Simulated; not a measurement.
# C₂H₄SSi: single points with varied inputs

Aim: run C₂H₄SSi under a spread of inputs, and see what each costs and gives.

Computed with an electronic-structure code, Gaussian basis. Level: the settings change from run to run.

### 1 The relaxed structure

An earlier PBE0-D4 in a triple-zeta def2 set relaxation fixed the geometry.

SMILES `C=C1[SiH2]S1`, 8 atoms, charge 0, spin multiplicity 1.

Atoms are counted from 1 here; the program's logs count them from 0.

Bond lengths: C1–C2 1.323 Å, C1–H5 1.085 Å, C1–H6 1.084 Å, C2–Si3 1.808 Å, C2–S4 1.790 Å, Si3–S4 2.114 Å, Si3–H7 1.479 Å, Si3–H8 1.479 Å. Angles: C2–C1–H5 122.3°, C2–C1–H6 120.1°, H5–C1–H6 117.6°, C1–C2–Si3 154.3°, C1–C2–S4 133.7°, Si3–C2–S4 72.0°, C2–Si3–S4 53.6°, C2–Si3–H7 120.5°, C2–Si3–H8 120.5°, S4–Si3–H7 118.3°, S4–Si3–H8 118.3°, H7–Si3–H8 113.1°, C2–S4–Si3 54.4°.

As a file:

```
C    -0.65636    1.44030   -0.25053
C    -0.15327    0.21741   -0.28080
Si    0.64183   -1.23546    0.44440
S     0.02851   -1.01459   -1.56633
H    -1.08265    1.91415   -1.12858
H    -0.65336    2.00701    0.67358
H     2.09086   -1.23004    0.73943
H    -0.12326   -2.15587    1.31292
```

### 2 LC-wPBE/ANO-RCC-VTZP

Input file in.yaml:

```yaml
crystal:
  periodic: [false, false, false]
  atoms:
    - {symbol: C, position_ang: [-0.656360, 1.440297, -0.250526]}
    - {symbol: C, position_ang: [-0.153273, 0.217406, -0.280800]}
    - {symbol: Si, position_ang: [0.641831, -1.235462, 0.444404]}
    - {symbol: S, position_ang: [0.028508, -1.014593, -1.566330]}
    - {symbol: H, position_ang: [-1.082653, 1.914146, -1.128578]}
    - {symbol: H, position_ang: [-0.653356, 2.007012, 0.673578]}
    - {symbol: H, position_ang: [2.090860, -1.230039, 0.739435]}
    - {symbol: H, position_ang: [-0.123257, -2.155867, 1.312917]}
basis:
  gaussian: {orbitals: ANO-RCC-VTZP}
hamiltonian: {xc: {name: LC-wPBE}}
output: {forces: true}
```

Launch:

```console
$ dft run in.yaml --threads 2 --pin off --events-out ev --progress --plain --max-ram 4352MiB
```

Output, cut to the lines that bear on the results:

```text
Functional definition: LC-wPBE
  name "LC-wPBE"
  cite "Vydrov & Scuseria, J. Chem. Phys. 125, 234109 (2006) doi:10.1063/1.2409292"
  cite "Heyd & Scuseria, J. Chem. Phys. 120, 7274 (2004) doi:10.1063/1.1668634"
  cite "Ernzerhof & Perdew, J. Chem. Phys. 109, 3313 (1998) doi:10.1063/1.476928"
  cite "Perdew, Burke & Ernzerhof, Phys. Rev. Lett. 77, 3865 (1996) doi:10.1103/PhysRevLett.77.3865"
  parent pbe
[...]
1323 factors; their error is unknown
488 factors; integrals over basis functions are off by at most 3.1e-5 eV
[...]
mean field -20892.74385711 eV, -767.7941751384 hartree, gradient 4.5e-5 eV, S^2 0.000000; 0 other end points of the search recorded, 0 dependent functions left out
[...]
reference -20892.74385712 eV, -767.7941751388 hartree; 23, 23 occupied and 161, 161 virtual orbitals, 1323 factors
Total energy: -20892.74385712 eV, -767.7941751388 hartree
Relativity: scalar
Atom 0 at    -0.656360     1.440297    -0.250526 Å, force     0.142883    -0.350400    -0.006045 eV/Å
Atom 1 at    -0.153273     0.217406    -0.280800 Å, force    -0.149998     0.338968    -0.034608 eV/Å
Atom 2 at     0.641831    -1.235462     0.444404 Å, force    -0.040444    -0.022969    -0.195599 eV/Å
Atom 3 at     0.028508    -1.014593    -1.566330 Å, force     0.067386     0.045349     0.335886 eV/Å
Atom 4 at    -1.082653     1.914146    -1.128578 Å, force     0.032823    -0.049286     0.040829 eV/Å
Atom 5 at    -0.653356     2.007012     0.673578 Å, force     0.003380    -0.039449    -0.048666 eV/Å
Atom 6 at     2.090860    -1.230039     0.739435 Å, force    -0.101520     0.007706    -0.026882 eV/Å
Atom 7 at    -0.123257    -2.155867     1.312917 Å, force     0.045491     0.070082    -0.064914 eV/Å
Dipole moment:     0.090967    -0.008462     0.337712 e Å
```

Wall time 13 s (2 threads of Arm Neoverse V1, shared host); peak memory 0.47 GiB.

Largest force 0.378 eV/Å, dipole 1.68 D.

### 3 SPW92/def2-mTZVPP

Options: charge +1, multiplicity 2.

in.yaml: that of step 2 with these lines changed.

```diff
@@ -12,4 +12,5 @@
 basis:
-  gaussian: {orbitals: ANO-RCC-VTZP}
-hamiltonian: {xc: {name: LC-wPBE}}
-output: {forces: true}
+  gaussian: {orbitals: def2-mTZVPP}
+total_charge: 1
+magnetization: {spin_polarized: true, initial_magnetization: 1}
+hamiltonian: {xc: {name: SPW92}}
```

The command is unchanged.

Output:

```text
Functional definition: SPW92
  name "SPW92"
  cite "Dirac, Proc. Camb. Phil. Soc. 26, 376 (1930) doi:10.1017/S0305004100016108"
  cite "Slater, Phys. Rev. 81, 385 (1951) doi:10.1103/PhysRev.81.385"
  cite "Perdew & Wang, Phys. Rev. B 45, 13244 (1992) doi:10.1103/PhysRevB.45.13244"
  exchange = slater_x
  correlation = pw_c
1092 factors; their error is unknown
mean field evaluation 1: about -20727.7911 eV, gradient 7.3e1 eV
mean field evaluation 2: about -20518.1568 eV, gradient 1.4e2 eV
mean field evaluation 4: about -20747.6113 eV, gradient 3.3e1 eV
mean field evaluation 8: about -20754.5534 eV, gradient 7.7e-1 eV
mean field evaluation 16: about -20754.5278 eV, gradient 8.5e-4 eV
mean field -20754.52780800 eV, -762.7148290199 hartree, gradient 1.9e-5 eV, S^2 0.753449; 2 other end points of the search recorded, 0 dependent functions left out
reference -20754.52784442 eV, -762.7148303582 hartree; 23, 22 occupied and 89, 90 virtual orbitals, 1092 factors
Total energy: -20754.52784442 eV, -762.7148303582 hartree
```

Run time: 1.9 s. Hardware: 2 threads of Arm Neoverse V1, shared host.

⟨S²⟩ 0.753.

### 4 wB97X/cc-pVTZ-DK

Set apart from the defaults: charge +1, multiplicity 2, restricted open-shell orbitals, density fitting with cc-pVTZ-jkfit, a grid of angular degree 11, a point charge of 1.00 e beside it, relativity set to none.

in.yaml: that of step 3 with these lines changed.

```diff
@@ -12,5 +12,6 @@
 basis:
-  gaussian: {orbitals: def2-mTZVPP}
+  gaussian: {orbitals: cc-pVTZ-DK, fitting: {mean_field: cc-pVTZ-jkfit}, final_grid: {core_spheres: 5, valence_spheres: 4, degree: 11}, point_charges: [{charge: 1.00, position_ang: [5.204, 0.717, 0.758]}]}
 total_charge: 1
-magnetization: {spin_polarized: true, initial_magnetization: 1}
-hamiltonian: {xc: {name: SPW92}}
+magnetization: {spin_polarized: false, initial_magnetization: 1}
+hamiltonian: {xc: {name: wB97X}, pseudopotentials: {relativity: none}}
+output: {forces: true}
```

Same command.

Output, cut to the lines that bear on the results:

```text
Functional definition: wB97X
  name "wB97X"
  cite "Chai & Head-Gordon, J. Chem. Phys. 128, 084106 (2008) doi:10.1063/1.2834918"
  cite "Becke, J. Chem. Phys. 107, 8554 (1997) doi:10.1063/1.475007"
[...]
  # The coefficients of nought are those of the uniform gas.
[...]
      + exact_x_lr(omega)
[...]
      + integral(e_c_pw_opposite_spin*poly(b97_u_opposite, 1, cos1, cos2, cos3, cos4))
520 factors; integrals over basis functions are off by at most 7.4e-1 eV
520 factors; integrals over basis functions are off by at most 7.3e-7 eV
[...]
mean field -20829.51750861 eV, -765.4706496875 hartree, gradient 6.9e-5 eV, S^2 0.750000; 4 other end points of the search recorded, 0 dependent functions left out
[...]
reference -20829.51748106 eV, -765.4706486749 hartree; 23, 22 occupied and 161, 162 virtual orbitals, 520 factors
WARN: the results are in doubt because the basis set is contracted for relativity, which is off
Total energy: -20829.51748106 eV, -765.4706486749 hartree
Atom 0 at    -0.656360     1.440297    -0.250526 Å, force    -0.838625     1.537350    -0.568346 eV/Å
Atom 1 at    -0.153273     0.217406    -0.280800 Å, force     1.092203    -2.682925    -0.669669 eV/Å
Atom 2 at     0.641831    -1.235462     0.444404 Å, force     0.140792    -0.673089     1.726781 eV/Å
Atom 3 at     0.028508    -1.014593    -1.566330 Å, force    -0.647445     1.448205    -0.070356 eV/Å
Atom 4 at    -1.082653     1.914146    -1.128578 Å, force    -0.051370     0.044894     0.037595 eV/Å
Atom 5 at    -0.653356     2.007012     0.673578 Å, force    -0.036305     0.041835     0.023425 eV/Å
Atom 6 at     2.090860    -1.230039     0.739435 Å, force    -0.043866     0.115224    -0.272326 eV/Å
Atom 7 at    -0.123257    -2.155867     1.312917 Å, force     0.026318     0.085949    -0.264397 eV/Å
Dipole moment:    -0.309604     0.275354     0.127369 e Å
In doubt: the basis set is contracted for relativity, which is off
```

Run time: 11 s. Hardware: 2 threads of Arm Neoverse V1, shared host.

Largest force 2.973 eV/Å. The log holds a warning on this run.

### 5 PBE-QIDH/aug-cc-pVTZ

Options: charge +1, multiplicity 2, atoms shaken by 0.03 Å, high accuracy.

Input file in.yaml:

```yaml
crystal:
  periodic: [false, false, false]
  atoms:
    - {symbol: C, position_ang: [-0.684754, 1.354860, -0.233310]}
    - {symbol: C, position_ang: [-0.119804, 0.204242, -0.298352]}
    - {symbol: Si, position_ang: [0.646319, -1.247703, 0.461868]}
    - {symbol: S, position_ang: [0.040691, -1.018163, -1.495309]}
    - {symbol: H, position_ang: [-1.083367, 1.950877, -1.120790]}
    - {symbol: H, position_ang: [-0.702704, 2.045609, 0.664532]}
    - {symbol: H, position_ang: [2.134468, -1.187037, 0.706666]}
    - {symbol: H, position_ang: [-0.116057, -2.147433, 1.313075]}
basis:
  gaussian: {orbitals: aug-cc-pVTZ}
total_charge: 1
magnetization: {spin_polarized: true, initial_magnetization: 1}
hamiltonian: {xc: {name: PBE-QIDH}}
accuracy: high
output: {forces: true}
```

Same command.

Output, cut to the lines that bear on the results:

```text
Functional definition: PBE-QIDH
  name "PBE-QIDH"
  cite "Brémond, Sancho-García, Pérez-Jiménez & Adamo, J. Chem. Phys. 141, 031101 (2014) doi:10.1063/1.4890314"
  cite "Perdew, Burke & Ernzerhof, Phys. Rev. Lett. 77, 3865 (1996) doi:10.1103/PhysRevLett.77.3865"
[...]
4238 factors; integrals over basis functions are off by at most 3.4e-9 eV
[...]
mean field -20823.01982009 eV, -765.2318640385 hartree, gradient 8.2e-8 eV, S^2 0.813275; 2 other end points of the search recorded, 0 dependent functions left out
12 core orbitals not correlated: weight in the atoms' cores, before any rotation towards them, 1.000 or more for the frozen orbitals, at most 0.000 for the correlated occupied ones
reference -20823.01982203 eV, -765.2318641100 hartree; 11, 10 occupied and 261, 262 virtual orbitals, 4238 factors
second order -17.75283349 eV of doubles, -0.00000000 eV of singles
[...]
Total energy: -20828.93743320 eV, -765.4493323091 hartree
Atom 0 at    -0.684754     1.354860    -0.233310 Å, force    -2.356998     7.094866    -0.683447 eV/Å
Atom 1 at    -0.119804     0.204242    -0.298352 Å, force     1.668434    -4.480652     0.328071 eV/Å
Atom 2 at     0.646319    -1.247703     0.461868 Å, force     1.970475    -0.183279     2.479416 eV/Å
Atom 3 at     0.040691    -1.018163    -1.495309 Å, force    -0.804604     0.685182    -2.097413 eV/Å
Atom 4 at    -1.083367     1.950877    -1.120790 Å, force     0.441059    -1.364937     1.006898 eV/Å
Atom 5 at    -0.702704     2.045609     0.664532 Å, force     0.098139    -1.539102    -0.782564 eV/Å
Atom 6 at     2.134468    -1.187037     0.706666 Å, force    -0.757592    -0.065919    -0.254664 eV/Å
Atom 7 at    -0.116057    -2.147433     1.313075 Å, force    -0.258913    -0.146158     0.003702 eV/Å
Dipole moment:    -0.078542     0.259073     0.188004 e Å
```

It took 4.9 min on 2 threads of Arm Neoverse V1, shared host; peak memory 2.6 GiB.

Largest force 7.507 eV/Å, ⟨S²⟩ 0.813.

### 6 CCSD(T)/def2-TZVPP

This run has 2 DIIS vectors.

Input file in.yaml:

```yaml
crystal:
  periodic: [false, false, false]
  atoms:
    - {symbol: C, position_ang: [-0.656360, 1.440297, -0.250526]}
    - {symbol: C, position_ang: [-0.153273, 0.217406, -0.280800]}
    - {symbol: Si, position_ang: [0.641831, -1.235462, 0.444404]}
    - {symbol: S, position_ang: [0.028508, -1.014593, -1.566330]}
    - {symbol: H, position_ang: [-1.082653, 1.914146, -1.128578]}
    - {symbol: H, position_ang: [-0.653356, 2.007012, 0.673578]}
    - {symbol: H, position_ang: [2.090860, -1.230039, 0.739435]}
    - {symbol: H, position_ang: [-0.123257, -2.155867, 1.312917]}
basis:
  gaussian: {orbitals: def2-TZVPP}
hamiltonian: {xc: {name: HF}}
correlation: {method: ccsd_t, diis_vectors: 2}
```

Launched as before.

Output, cut to the lines that bear on the results:

```text
Functional definition: HF
  name "HF"
  cite "Fock, Z. Phys. 61, 126 (1930) doi:10.1007/BF01340294"
  parent pbe
[...]
1176 factors; integrals over basis functions are off by at most 1.0e-3 eV
[...]
mean field -20804.17723514 eV, -764.5394118136 hartree, gradient 2.1e-6 eV, S^2 0.000000; 0 other end points of the search recorded, 0 dependent functions left out; unrestricted orbitals would lower it
12 core orbitals not correlated: weight in the atoms' cores, before any rotation towards them, 1.000 or more for the frozen orbitals, at most 0.000 for the correlated occupied ones
reference -20804.17723514 eV, -764.5394118136 hartree; 11, 11 occupied and 179, 179 virtual orbitals, 1176 factors
second order -16.60397623 eV of doubles, -0.00000000 eV of singles
cycle   1  -17.03661312 eV  change   -4.3e-1 eV  update   1.0e-1
[...]
cycle  12  -17.64921606 eV  change    4.0e-6 eV  update   1.1e-5
perturbative correction -0.91939185 eV, -0.0337870272 hartree
Total energy: -20822.74584304 eV, -765.2217955678 hartree
```

It took 69 s on 2 threads of Arm Neoverse V1, shared host; peak memory 2.3 GiB.

T1 0.014.

(Part 1 of 2 ends here.)
